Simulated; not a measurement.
**Si: response to strain**

Aim: deform Si (equal xy, yz and zx engineering shear strains of -1 %) and compute stress, forces and field gradients with LAPW, PAW and all-electron datasets made for the crystal.

Method: DFT LDA, scalar-relativistic.

## 1. The system as given

Symmetry: Fd-3m, No. 227, cubic system. Conventional cell: a = 5.431 Å, b = 5.431 Å, c = 5.431 Å, α = 90.00°, β = 90.00°, γ = 90.00°. Si (site symmetry -43m) has 4 Si at 2.35 Å as nearest neighbours.

Coordinates:

```cif
data_structure
_symmetry_space_group_name_H-M 'P 1'
_symmetry_Int_Tables_number 1
_cell_length_a 3.8403
_cell_length_b 3.8403
_cell_length_c 3.8403
_cell_angle_alpha 60.000
_cell_angle_beta 60.000
_cell_angle_gamma 60.000
_cell_volume 40.05
loop_
_atom_site_label
_atom_site_type_symbol
_atom_site_fract_x
_atom_site_fract_y
_atom_site_fract_z
_atom_site_occupancy
Si1 Si 0.50000 0.50000 0.50000 1
Si2 Si 0.75000 0.75000 0.75000 1
```

Atoms are numbered in the order of the input: Si1, Si2.

## 2. The deformed structure

Space group Fd-3m before, R-3m after.

## 3. Full-potential LAPW

Input file input.yaml:

```yaml
crystal:
  lattice:
    - [-0.0271547, 2.70189265, 2.70189265]
    - [2.70189265, -0.0271547, 2.70189265]
    - [2.70189265, 2.70189265, -0.0271547]
  atoms:
    - { symbol: Si, position: [0.5, 0.5, 0.5] }
    - { symbol: Si, position: [0.75, 0.75, 0.75] }
kpoints:
  mp_grid: { grid: [12, 12, 12] }
  band_path:
    path:
      - [0.0, 0.0, 0.0]
      - [0.5, 0.5, 0.5]
      - [0.2525443832, 0.5, 0.7474556168]
      - [-0.2525443832, 0.2525443832, 0.5]
      - [0.0, 0.0, 0.5]
      - [0.0, 0.0, 0.0]
      - [-0.3762721916, 0.0, 0.3762721916]
      - [0.0, 0.3762721916, 0.6237278084]
      - [0.0, 0.5, 0.5]
    npoints: 5
scf:
  occupations: { method: fermi_dirac, width: 0.08 }
hamiltonian:
  xc: lda
  pseudopotentials: { kind: all_electron, lapw: { basis_error: 0.00025 } }
output:
  forces: true
  stress: true
  eigenvalues: true
```

On the command line:

```sh
$ dft run input.yaml --threads 1 --pin off --max-ram 3072MiB --backend cpu --events-out ev --progress --plain --runs-dir out
```

Output, cut to the lines that bear on the results:

```text
LAPW: plane waves up to 8.514 Å⁻¹, error target 2.5e-4 eV per atom; small_component_spin mean_spin; Si in spheres of 1.164 Å, 12 of its electrons in bands, Dirac shells []
[...]
Pseudopotentials: kind: all_electron
Pseudopotential: Si, LAPW, valence charge 12, Koelling and Harmon's equation, gaussian nucleus
Functional definition: SPW92
[...]
Crystal: 2 atoms, lattice volume = 40.044 Å³
Basis set: ecut = 276.1990556211556 eV, 411 PW (Γ), exchange–correlation at level 2
Bands: 16, of which v1, the nominal top of the filled ones, is band 12 counted from 1 (11 counted from 0)
Symmetry: 12 space group operations
Space group: R-3m (ITA 166), of the structure as read, at distance tolerance 3.4e-5 Å
k-points: 189 of 1728
[...]
SCF iter   1: F=—  HF=-15730.598549 eV  |F-HF|=—  |Δ(HF+E_count)|=         —  Δρ=4.28e-2  dr2=7.77e-1  ethr=3.23e-3  ⟨swp⟩=2.0  Hψ=21568  notcnv=0
[...]
the basis was enlarged: its passes take 179.2 KiB over the memory plan, 1 of 1 planned eigensolver slots
SCF iter   5: F=-15730.361199 eV  HF=-15730.361199 eV  |F-HF|=3.61e-9  |Δ(HF+E_count)|=   2.12e-6  Δρ=1.44e-5  dr2=8.86e-8  ethr=1.56e-8  ⟨swp⟩=2.1  Hψ=7794  notcnv=0
[...]
NSCF: frozen V_eff on 41 k-points
SCF converged after 5 iterations
Free energy (F): -15730.361199 eV
[...]
E sigma→0 (E₀):  -15730.360958 eV
Entropy (-TS):   -0.000483 eV (-0.241 meV/atom)
Fermi energy:    7.512374 eV
[...]
--- Forces (eV/Å), atoms counted from 1 ---
  atom   1  Si    -0.09792658    -0.09792658    -0.09792658
  atom   2  Si     0.09792658     0.09792658     0.09792658
[...]
--- Stress (GPa, compression-positive) ---
       -1.518456       1.024746       1.024746
        1.024746      -1.518456       1.024746
        1.024746       1.024746      -1.518456
  P = ⅓ Tr σ = -1.5185 GPa (-15.185 kbar)
--- Band table (eV; the first three rows and the last of 189) ---
  k-point 0: bands = ["-125.5871", "-125.5790", "-82.4317", "-82.4317", "-82.4302", "-82.4154", "-82.4154", "-82.4112", "-4.6786", "7.2758", "7.2758", "7.3046", "9.7367", "9.7367", "9.9146", "10.5212"]
[...]
```

Run time: 21 s. Hardware: 1 thread of Arm Neoverse V2, shared host; peak memory 0.46 GiB.

Result: pressure -1.52 GPa; gap 0.45 eV; largest force 0.170 eV/Å.

## 4. Frozen-core PAW

Input file input.yaml:

```yaml
crystal:
  lattice:
    - [-0.0271547, 2.70189265, 2.70189265]
    - [2.70189265, -0.0271547, 2.70189265]
    - [2.70189265, 2.70189265, -0.0271547]
  atoms:
    - { symbol: Si, position: [0.5, 0.5, 0.5] }
    - { symbol: Si, position: [0.75, 0.75, 0.75] }
kpoints:
  mp_grid: { grid: [12, 12, 12] }
scf:
  occupations: { method: fermi_dirac, width: 0.08 }
hamiltonian:
  xc: lda
  pseudopotentials: { kind: paw }
output:
  forces: true
  stress: true
  eigenvalues: true
  efg: { contact_densities: true }
```

On the command line:

```sh
$ dft run input.yaml --threads 1 --pin off --max-ram 3072MiB --backend cpu --events-out ev --progress --plain --runs-dir out
```

Output, cut to the lines that bear on the results:

```text
[...]
Pseudopotentials: kind: paw
Pseudopotential: Si, paw, valence charge 4, recommended cutoff 420 eV (normal)
Functional definition: SPW92
[...]
Crystal: 2 atoms, lattice volume = 40.044 Å³
Basis set: ecut = 420 eV, 761 PW (Γ)
Bands: 8, of which v1, the nominal top of the filled ones, is band 4 counted from 1 (3 counted from 0)
Symmetry: 12 space group operations
Space group: R-3m (ITA 166), of the structure as read, at distance tolerance 3.4e-5 Å
k-points: 189 of 1728
[...]
SCF iter   1: F=—  HF=-1217.290608 eV  |F-HF|=—  |Δ(HF+E_count)|=         —  Δρ=4.27e-3  dr2=4.33e-3  ethr=1.77e-3  ⟨swp⟩=5.9  Hψ=13263  notcnv=0
[...]
SCF iter   6: F=-1217.289846 eV  HF=-1217.289846 eV  |F-HF|=6.73e-11  |Δ(HF+E_count)|=   8.20e-9  Δρ=4.38e-7  dr2=1.03e-10  ethr=3.56e-10  ⟨swp⟩=2.1  Hψ=5487  notcnv=0
[...]
SCF converged after 6 iterations
Free energy (F): -1217.289846 eV
[...]
E sigma→0 (E₀):  -1217.289602 eV
Entropy (-TS):   -0.000490 eV (-0.245 meV/atom)
Fermi energy:    6.275243 eV
[...]
--- Forces (eV/Å), atoms counted from 1 ---
  atom   1  Si    -0.09794371    -0.09794371    -0.09794371
  atom   2  Si     0.09794371     0.09794371     0.09794371
[...]
--- Stress (GPa, compression-positive) ---
       -1.462768       1.025025       1.025025
        1.025025      -1.462768       1.025025
        1.025025       1.025025      -1.462768
  P = ⅓ Tr σ = -1.4628 GPa (-14.628 kbar)
--- PAW observables at the nuclei: V_zz in 10²¹ V/m², potentials from the cell's mean, atoms counted from 1 ---
  atom   1  Si V_zz =    -0.399827   η = 0.0000   by run symmetry: allowed
            electrostatic potential = -1358.737070 V   contact ρ = 12692.130718 e/Å³
  atom   2  Si V_zz =    -0.399827   η = 0.0000   by run symmetry: allowed
            electrostatic potential = -1358.737070 V   contact ρ = 12692.130718 e/Å³
--- Band table (eV; the first three rows and the last of 189) ---
  k-point 0: bands = ["-5.9151", "6.0400", "6.0400", "6.0692", "8.4993", "8.4993", "8.6769", "9.2853"]
[...]
```

It took 3.2 s on 1 thread of Arm Neoverse V2, shared host; peak memory 0.34 GiB.

Read from it: pressure -1.46 GPa; gap on the k mesh 0.45 eV; largest force 0.170 eV/Å; Vzz Si1 -0.40 (η = 0.00) (10²¹ V/m²).

## 5. All-electron PAW on datasets made for the crystal

Changes to input.yaml since step 4:

```diff
@@ -14,3 +14,3 @@
   xc: lda
-  pseudopotentials: { kind: paw }
+  pseudopotentials: { kind: all_electron, datasets: crystal }
 output:
```

On the command line:

```sh
$ dft run input.yaml --threads 1 --pin off --max-ram 3072MiB --backend cpu --events-out ev --progress --plain --runs-dir out
```

Output, cut to the lines that bear on the results:

```text
[...]
band count auto-derived: 9 (N_el = 8.0; filled up to band 4; 8 by the electrons, moments and atoms)
[...]
Pseudopotentials: kind: all_electron
Pseudopotential: Si, paw, valence charge 4, recommended cutoff 180 eV (normal), Koelling and Harmon's equation, gaussian nucleus
Functional definition: SPW92
[...]
Crystal: 2 atoms, lattice volume = 40.044 Å³
Basis set: ecut = 180 eV, 217 PW (Γ)
Bands: 9, of which v1, the nominal top of the filled ones, is band 4 counted from 1 (3 counted from 0)
Symmetry: 12 space group operations
Space group: R-3m (ITA 166), of the structure as read, at distance tolerance 3.4e-5 Å
k-points: 189 of 1728
[...]
SCF iter   1: F=—  HF=-15730.585164 eV  |F-HF|=—  |Δ(HF+E_count)|=         —  Δρ=4.58e-2  dr2=8.25e-1  ethr=9.11e-3  ⟨swp⟩=3.2  Hψ=11515  notcnv=0
[...]
--- Forces (eV/Å), atoms counted from 1 ---
  atom   1  Si    -0.09793821    -0.09793821    -0.09793821
  atom   2  Si     0.09793821     0.09793821     0.09793821
[...]
--- Stress (GPa, compression-positive) ---
       -1.518722       1.025017       1.025017
        1.025017      -1.518722       1.025017
        1.025017       1.025017      -1.518722
  P = ⅓ Tr σ = -1.5187 GPa (-15.187 kbar)
--- PAW observables at the nuclei: V_zz in 10²¹ V/m², potentials from the cell's mean, atoms counted from 1 ---
  atom   1  Si V_zz =    -0.393864   η = 0.0000   by run symmetry: allowed
            electrostatic potential = -1355.443982 V   contact ρ = 12700.930694 e/Å³
  atom   2  Si V_zz =    -0.393864   η = 0.0000   by run symmetry: allowed
            electrostatic potential = -1355.443982 V   contact ρ = 12700.930694 e/Å³
--- Band table (eV; the first three rows and the last of 189) ---
  k-point 0: bands = ["-4.6784", "7.2759", "7.2759", "7.3048", "9.7369", "9.7369", "9.9148"]
[...]
```

Run time: 5.5 s. Hardware: 1 thread of Arm Neoverse V2, shared host; peak memory 0.32 GiB.

Read from it: pressure -1.52 GPa; gap on the k mesh 0.45 eV; largest force 0.170 eV/Å; Vzz Si1 -0.39 (η = 0.00) (10²¹ V/m²).

## 6. Stress and forces compared

Stress (GPa, compression positive):

```
          method     xx     yy     zz    yz    xz    xy
            LAPW  -1.52  -1.52  -1.52  1.02  1.02  1.02
             PAW  -1.46  -1.46  -1.46  1.03  1.03  1.03
crystal datasets  -1.52  -1.52  -1.52  1.03  1.03  1.03
```

Forces (eV/Å):

```
atom  LAPW x  LAPW y  LAPW z   PAW x   PAW y   PAW z  crystal datasets x  crystal datasets y  crystal datasets z
 Si1  -0.098  -0.098  -0.098  -0.098  -0.098  -0.098              -0.098              -0.098              -0.098
 Si2   0.098   0.098   0.098   0.098   0.098   0.098               0.098               0.098               0.098
```

| method | pressure (GPa) | gap on the k mesh (eV) | largest force (eV/Å) | Vzz Si1 (10²¹ V/m²) | SCF cycles, all passes |
| --- | --- | --- | --- | --- | --- |
| LAPW | -1.52 | 0.45 | 0.170 | – | 5 |
| PAW | -1.46 | 0.45 | 0.170 | -0.40 | 6 |
| crystal datasets | -1.52 | 0.45 | 0.170 | -0.39 | 7 |

## 7. Results

| quantity | value |
| --- | --- |
| pressure | LAPW -1.52, PAW -1.46, crystal datasets -1.52 GPa |
| largest shear or deviatoric stress (LAPW) | 1.02 GPa |

The largest part of the stress beyond the pressure is 1.02 GPa in size; the atoms are carried along and not relaxed. No run of the undeformed cell stands beside it, so the pressure holds what the given cell had before the change. PAW: stress within 0.06 GPa of LAPW, forces within 1 meV/Å. Crystal datasets: stress within 0.01 GPa of LAPW, forces within 1 meV/Å.
